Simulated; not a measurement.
# Ba2HN: response to strain, part 2 of 2

Aim: deform Ba2HN (equal xx and yy strain of -2 %) and compute stress, forces and field gradients with LAPW, PAW and all-electron datasets made for the crystal.

DFT PBEsol; a database cell (COD). «Crystal datasets» are all-electron PAW datasets made for this crystal.

### 5 Datasets made for this crystal

Contents of input.yaml:

```yaml
crystal:
  lattice:
    - [1.9727403658, 1.1389621812, 6.831]
    - [-1.9727403658, 1.1389621812, 6.831]
    - [0.0, -2.2779243625, 6.831]
  atoms:
    - { symbol: Ba, position: [0.24004, 0.24004, 0.24004] }
    - { symbol: Ba, position: [0.75996, 0.75996, 0.75996] }
    - { symbol: H, position: [0.0, 0.0, 0.0] }
    - { symbol: "N", position: [0.5, 0.5, 0.5] }
kpoints:
  mp_grid: { grid: [9, 9, 9] }
scf:
  occupations: { method: fermi_dirac, width: 0.01 }
hamiltonian:
  xc: pbesol
  pseudopotentials: { kind: all_electron, datasets: crystal }
output:
  forces: true
  stress: true
  eigenvalues: true
  efg: { contact_densities: true }
```

The run is started by

```sh
dft run input.yaml --threads 1 --pin off --max-ram 4096MiB --backend cpu --events-out ev --progress --plain --runs-dir out
```

Log:

```text
basis.fft_grid_basis auto: the FFT boxes are laid along the combinations [[1, 0, -1], [0, 1, -1], [0, 0, 1]] of the cell's own vectors, 3.945, 3.945 and 7.201 Å long. The dense box has 24×24×40 points. Along the cell's own vectors, as sized, it would have 40×40×40, 2.78 times as many. Of the 12 symmetry operations that the crystal satisfies within crystal.symmetry.tolerance (time reversal apart; of a slab, those that keep its plane) the dense box along the cell's own vectors carries 12, and the one as laid loses 8 of those. basis.fft_grid_basis: typed keeps the cell's own vectors: state it where this run's energies or levels are differenced outside the engine with another run's, or held beside a run that keeps those vectors.
hamiltonian.pseudopotentials.datasets: crystal makes datasets for this crystal and solves the spheres of its atoms anew in each pass: cutoff 280.0 eV, the density's 1120.0 eV; for an error of 0.50 meV an atom under PBE, 2.0 meV for the cell; an energy difference from a run of another recipe may be off by several times the error for the cell, under r2SCAN by more, where some 0.1 meV an atom stays at smaller errors; H in spheres of 1.376 Å, 1 of its electrons in bands; N in spheres of 1.349 Å, 5 of its electrons in bands; Ba in spheres of 1.376 Å, 10 of its electrons in bands
Ba: output.efg is read without spin–orbit coupling, which moves field gradients at and beside such atoms by some per cent and up to a factor of two; PAW files take it under magnetization.noncollinear and magnetization.spin_orbit
Engine: dft
Pseudopotentials: kind: all_electron
Pseudopotential: Ba, paw, valence charge 10, recommended cutoff 280 eV (normal), Koelling and Harmon's equation, gaussian nucleus
Pseudopotential: H, paw, valence charge 1, recommended cutoff 280 eV (normal), Koelling and Harmon's equation, gaussian nucleus
Pseudopotential: N, paw, valence charge 5, recommended cutoff 280 eV (normal), Koelling and Harmon's equation, gaussian nucleus
Functional definition: PBEsol
  exchange = pbesol_x
  correlation = pbesol_c
Crystal: 4 atoms, lattice volume = 92.090 Å³
Basis set: ecut = 280 eV, 1003 PW (Γ), FFT grids on a1−a3, a2−a3, a3, exchange–correlation on 48×48×80 points (8 copies of the dense FFT grid, shifted against one another)
Bands: 17, of which v1, the nominal top of the filled ones, is band 13 counted from 1 (12 counted from 0)
Symmetry: 12 space group operations
Space group: R-3m (ITA 166), of the structure as read, at distance tolerance 4.5e-5 Å
k-points: 85 of 729
Non-local potential: Ba, projectors of the file, l = 0: 2, l = 1: 2, l = 2: 2, l = 3: 2
Non-local potential: H, projectors of the file, l = 0: 2, l = 1: 1
Non-local potential: N, projectors of the file, l = 0: 2, l = 1: 2
PAW form: soft (Blöchl's): semilocal exchange-correlation on the pseudo side does not see the compensation charge
PAW one-centre angular grid: Ba, 194 points (default); XC on its mesh's 1851 points in the sphere
PAW one-centre angular grid: H, 110 points (default); XC on its mesh's 2265 points in the sphere
PAW one-centre angular grid: N, 110 points (default); XC on its mesh's 2057 points in the sphere
Initial density: superposition of atomic densities (neutral atoms: chi_scale 0, normalization atom)
Initial wavefunctions: pseudopotential atomic-orbital guess
Functional: x = pbesol(κ = 0.804, μ = 0.12345679012345678), c = pbesol(β = 0.046)
iter 1 solved again at ethr=8.29e-2 eV; its pass at ethr=1.00e-1 eV (dr2=2.16e1 eV) is discarded
SCF iter   1: F=—  HF=-444077.995520 eV  |F-HF|=—  |Δ(HF+E_count)|=         —  Δρ=1.09e-1  dr2=2.20e1  ethr=8.29e-2  ⟨swp⟩=2.0  Hψ=8113  notcnv=0
preconditioner: auto → none  [insulator: Δε(μ)=2.772 eV  Ē_g=11.932 eV  σ=0.010 eV  W_gap=1.00  n_scr=16 (ndim 8)  ℏωp=18.1 eV  f_vac=0.000  D(μ)=0.00/eV (n_scr^D=0)  ε∞_Penn≈3.3]
SCF iter   2: F=—  HF=-444084.736697 eV  |F-HF|=—  |Δ(HF+E_count)|=    6.74e0  Δρ=2.10e-1  dr2=1.05e2  ethr=8.29e-2  ⟨swp⟩=5.4  Hψ=4243  notcnv=0  defer=8  recentre
SCF iter   3: F=—  HF=-444074.358905 eV  |F-HF|=—  |Δ(HF+E_count)|=    1.04e1  Δρ=4.37e-2  dr2=5.51e0  ethr=8.29e-2  ⟨swp⟩=4.2  Hψ=4204  notcnv=0
SCF iter   4: F=—  HF=-444073.476496 eV  |F-HF|=—  |Δ(HF+E_count)|=   8.82e-1  Δρ=1.56e-2  dr2=9.26e-1  ethr=2.12e-2  ⟨swp⟩=3.0  Hψ=3212  notcnv=0
SCF iter   5: F=—  HF=-444073.475913 eV  |F-HF|=—  |Δ(HF+E_count)|=   5.84e-4  Δρ=1.32e-2  dr2=7.14e-1  ethr=3.56e-3  ⟨swp⟩=5.0  Hψ=4693  notcnv=0  defer=23
SCF iter   6: F=—  HF=-444073.378463 eV  |F-HF|=—  |Δ(HF+E_count)|=   9.74e-2  Δρ=8.74e-3  dr2=2.70e-1  ethr=2.75e-3  ⟨swp⟩=3.0  Hψ=3469  notcnv=0  defer=12
SCF iter   7: F=—  HF=-444073.345891 eV  |F-HF|=—  |Δ(HF+E_count)|=   3.26e-2  Δρ=4.27e-3  dr2=9.03e-2  ethr=1.04e-3  ⟨swp⟩=2.6  Hψ=2953  notcnv=0  defer=13
SCF iter   8: F=—  HF=-444073.336085 eV  |F-HF|=—  |Δ(HF+E_count)|=   9.81e-3  Δρ=1.61e-3  dr2=1.08e-2  ethr=3.47e-4  ⟨swp⟩=4.5  Hψ=3684  notcnv=0  defer=18
SCF iter   9: F=—  HF=-444073.335995 eV  |F-HF|=—  |Δ(HF+E_count)|=   9.03e-5  Δρ=5.42e-4  dr2=1.53e-3  ethr=4.17e-5  ⟨swp⟩=4.1  Hψ=4029  notcnv=0  defer=38
iter 10 solved again at ethr=1.59e-7 eV; its pass at ethr=5.90e-6 eV (dr2=4.14e-5 eV) is discarded
SCF iter  10: F=—  HF=-444073.335924 eV  |F-HF|=—  |Δ(HF+E_count)|=   7.15e-5  Δρ=9.24e-5  dr2=3.38e-5  ethr=1.59e-7  ⟨swp⟩=4.2  Hψ=8022  notcnv=0  defer=15
eigensolver tolerance schedule: the retry pair's looser diagonalisation over-reported the residual by 0.23 of it (diagonalisation noise at 0.23 of the residual, at the tolerance the schedule requests for it); recorded, not acted on — ethr = c·dr2/N_el stays at c = 1.0e-1
SCF iter  11: F=—  HF=-444073.335916 eV  |F-HF|=—  |Δ(HF+E_count)|=   7.16e-6  Δρ=3.97e-5  dr2=4.12e-6  ethr=1.30e-7  ⟨swp⟩=3.0  Hψ=2733  notcnv=0  defer=14
SCF iter  12: F=—  HF=-444073.335916 eV  |F-HF|=—  |Δ(HF+E_count)|=   5.86e-7  Δρ=6.20e-6  dr2=1.08e-7  ethr=1.59e-8  ⟨swp⟩=3.9  Hψ=3258  notcnv=0  defer=12
SCF iter  13: F=—  HF=-444073.335916 eV  |F-HF|=—  |Δ(HF+E_count)|=   3.66e-8  Δρ=4.74e-6  dr2=2.39e-8  ethr=4.16e-10  ⟨swp⟩=4.2  Hψ=4459  notcnv=0  defer=9
SCF iter  14: F=-444073.335927 eV  HF=-444073.335927 eV  |F-HF|=1.75e-10  |Δ(HF+E_count)|=   1.11e-5  Δρ=5.12e-6  dr2=7.57e-9  ethr=9.21e-11  ⟨swp⟩=4.1  Hψ=4758  notcnv=0  defer=5
SCF 1 converged in 14 iterations: F = -444073.335927 eV  dr2 = 7.57e-9
  Residual-converged pass: ⟨swp⟩=4.2  Hψ=3825  notcnv=0  max |occ|·‖R‖ = 6.6e-6 eV (tolerance 6.7e-6 eV)  dr2=7.83e-9  dr2_onsite=1.46e-9  max |Δocc| = 0.0e0
SCF converged after 14 iterations
Free energy (F): -444073.335927 eV
Harris-Foulkes:  -444073.335927 eV  (|F-HF|=1.75e-10)
Internal energy: -444073.335927 eV  (E = F + TS)
E sigma→0 (E₀):  -444073.335927 eV
Past the cutoff: the bands carry plane waves up to 1.75 times it, of which those up to 1.5 times it add -0.000092 eV an atom, each by itself; the spheres take 0.000038 eV an atom off the energy for waves past 1.75 times it
By the cutoff:   a pressure is off by up to 0.004 GPa (1.2 times the spheres' own share and the shells' term, over an atom's volume, and 0.004 GPa: a bound that held against runs at twice the plane waves)
Past the cutoffs: a stress includes 0.0005 GPa for waves and charges beyond them, in addition to the slope of what the spheres take
In the spheres:  the bands' charges fall short by 2.9e-6 e at most (sound up to 1e-3)
Fermi energy:    11.079812 eV
--- Per-component energies (eV) ---
  The terms above E_closure are by the made datasets' own strengths, without shells solved beside the bands.
--- Forces (eV/Å), atoms counted from 1 ---
  atom   1  Ba     0.00000000     0.00000000    -0.08043745
  atom   2  Ba     0.00000000    -0.00000000     0.08043745
  atom   3  H     -0.00000000     0.00000000     0.00000000
  atom   4  N     -0.00000000     0.00000000     0.00000000
  max |Σ_I F_I| component: 3.16e-30 eV/Å
--- Stress (GPa, compression-positive) ---
       -0.011099       0.000000       0.000000
        0.000000      -0.011099       0.000000
        0.000000       0.000000      -0.407460
  P = ⅓ Tr σ = -0.1432 GPa (-1.432 kbar)
--- PAW observables at the nuclei: V_zz in 10²¹ V/m², potentials from the cell's mean, atoms counted from 1 ---
  atom   1  Ba V_zz =    +1.687339   η = 0.0000   by run symmetry: allowed
            electrostatic potential = -9621.764717 V   contact ρ = 2062274.079418 e/Å³
  atom   2  Ba V_zz =    +1.687339   η = 0.0000   by run symmetry: allowed
            electrostatic potential = -9621.764717 V   contact ρ = 2062274.079418 e/Å³
  atom   3  H  V_zz =    +0.036700   η = 0.0000   by run symmetry: allowed
            electrostatic potential = -45.495022 V   contact ρ = 2.516032 e/Å³
  atom   4  N  V_zz =    +0.298046   η = 0.0000   by run symmetry: allowed
            electrostatic potential = -517.074462 V   contact ρ = 1407.442562 e/Å³
--- Band table (eV; the first three rows and the last of 85) ---
  k-point 0: bands = ["-16.2625", "-16.0673", "-2.9209", "-0.9578", "-0.9578", "-0.8976", "-0.8328", "-0.8328", "0.7618", "7.7030", "8.9558", "9.8483", "9.8483", "13.6927", "13.7053"]
  k-point 1: bands = ["-16.2410", "-16.0568", "-2.8755", "-1.1586", "-1.0487", "-1.0057", "-0.8931", "-0.8526", "0.8846", "7.6714", "9.1759", "9.9107", "10.0199", "13.2787", "13.8055"]
  k-point 2: bands = ["-16.1841", "-16.0316", "-2.7959", "-1.5844", "-1.3868", "-1.1155", "-0.9377", "-0.9105", "0.9951", "7.7777", "9.5943", "10.0428", "10.1388", "12.7334", "13.3574"]
  k-point 84: bands = ["-16.2174", "-16.0819", "-2.7183", "-1.3545", "-1.0744", "-1.0009", "-0.9655", "-0.8578", "1.0089", "7.7194", "9.6096", "9.8225", "9.9237", "12.5300", "13.1156"]
```

Wall time 24 s (1 thread of Intel Xeon Platinum 8488C (Sapphire Rapids), shared host); peak memory 0.89 GiB.

In short: pressure -0.14 GPa; gap on the k mesh 1.01 eV (an odd mesh misses the zone boundary); largest force 0.080 eV/Å; Vzz Ba1 1.69 (η = 0.00), H3 0.04 (η = 0.00), N4 0.30 (η = 0.00) (10²¹ V/m²).

### 6 Side by side

Stress (GPa, compression positive):

| method | xx | yy | zz | yz | xz | xy |
| --- | --- | --- | --- | --- | --- | --- |
| LAPW | -0.01 | -0.01 | -0.41 | 0.00 | 0.00 | 0.00 |
| PAW | -0.02 | -0.02 | -0.42 | 0.00 | 0.00 | 0.00 |
| crystal datasets | -0.01 | -0.01 | -0.41 | 0.00 | 0.00 | 0.00 |

Forces (eV/Å):

| atom | LAPW x | LAPW y | LAPW z | PAW x | PAW y | PAW z | crystal datasets x | crystal datasets y | crystal datasets z |
| --- | --- | --- | --- | --- | --- | --- | --- | --- | --- |
| Ba1 | 0.000 | 0.000 | -0.080 | 0.000 | 0.000 | -0.082 | 0.000 | 0.000 | -0.080 |
| Ba2 | 0.000 | 0.000 | 0.080 | 0.000 | 0.000 | 0.082 | 0.000 | 0.000 | 0.080 |
| H3 | 0.000 | 0.000 | 0.000 | 0.000 | 0.000 | 0.000 | 0.000 | 0.000 | 0.000 |
| N4 | 0.000 | 0.000 | 0.000 | 0.000 | 0.000 | 0.000 | 0.000 | 0.000 | 0.000 |

| method | pressure (GPa) | gap on the k mesh (eV) | largest force (eV/Å) | Vzz Ba1 (10²¹ V/m²) | Vzz H3 (10²¹ V/m²) | Vzz N4 (10²¹ V/m²) | SCF cycles, by the record's count |
| --- | --- | --- | --- | --- | --- | --- | --- |
| LAPW | -0.14 | 1.01 | 0.080 | – | – | – | 14 |
| PAW | -0.15 | 1.01 | 0.082 | 1.69 | 0.04 | 0.30 | 7 |
| crystal datasets | -0.14 | 1.01 | 0.080 | 1.69 | 0.04 | 0.30 | 14 |

### 7 Summary of results

The summary covers parts 1 to 2.

```
                                 quantity                                              value
                                 pressure  LAPW -0.14, PAW -0.15, crystal datasets -0.14 GPa
largest shear or deviatoric stress (LAPW)                                           0.26 GPa
```

What this shows: The largest part of the stress beyond the pressure is 0.26 GPa in size, in the zz component; the atoms are carried along and not relaxed. No run of the undeformed cell stands beside it, so pressure and stress hold what the given cell had before the change, as far as its symmetry allows. PAW: stress within 0.01 GPa of LAPW, forces within 2 meV/Å. Crystal datasets: stress within 0.01 GPa of LAPW, forces within 1 meV/Å. Spin-orbit coupling is left out, though the cell holds Ba; in elements this heavy it can shift bands and gaps by tenths of an eV.

The gaps are Kohn-Sham values of a semilocal functional, not quasiparticle or optical gaps. Such gaps usually fall short of the measured ones.
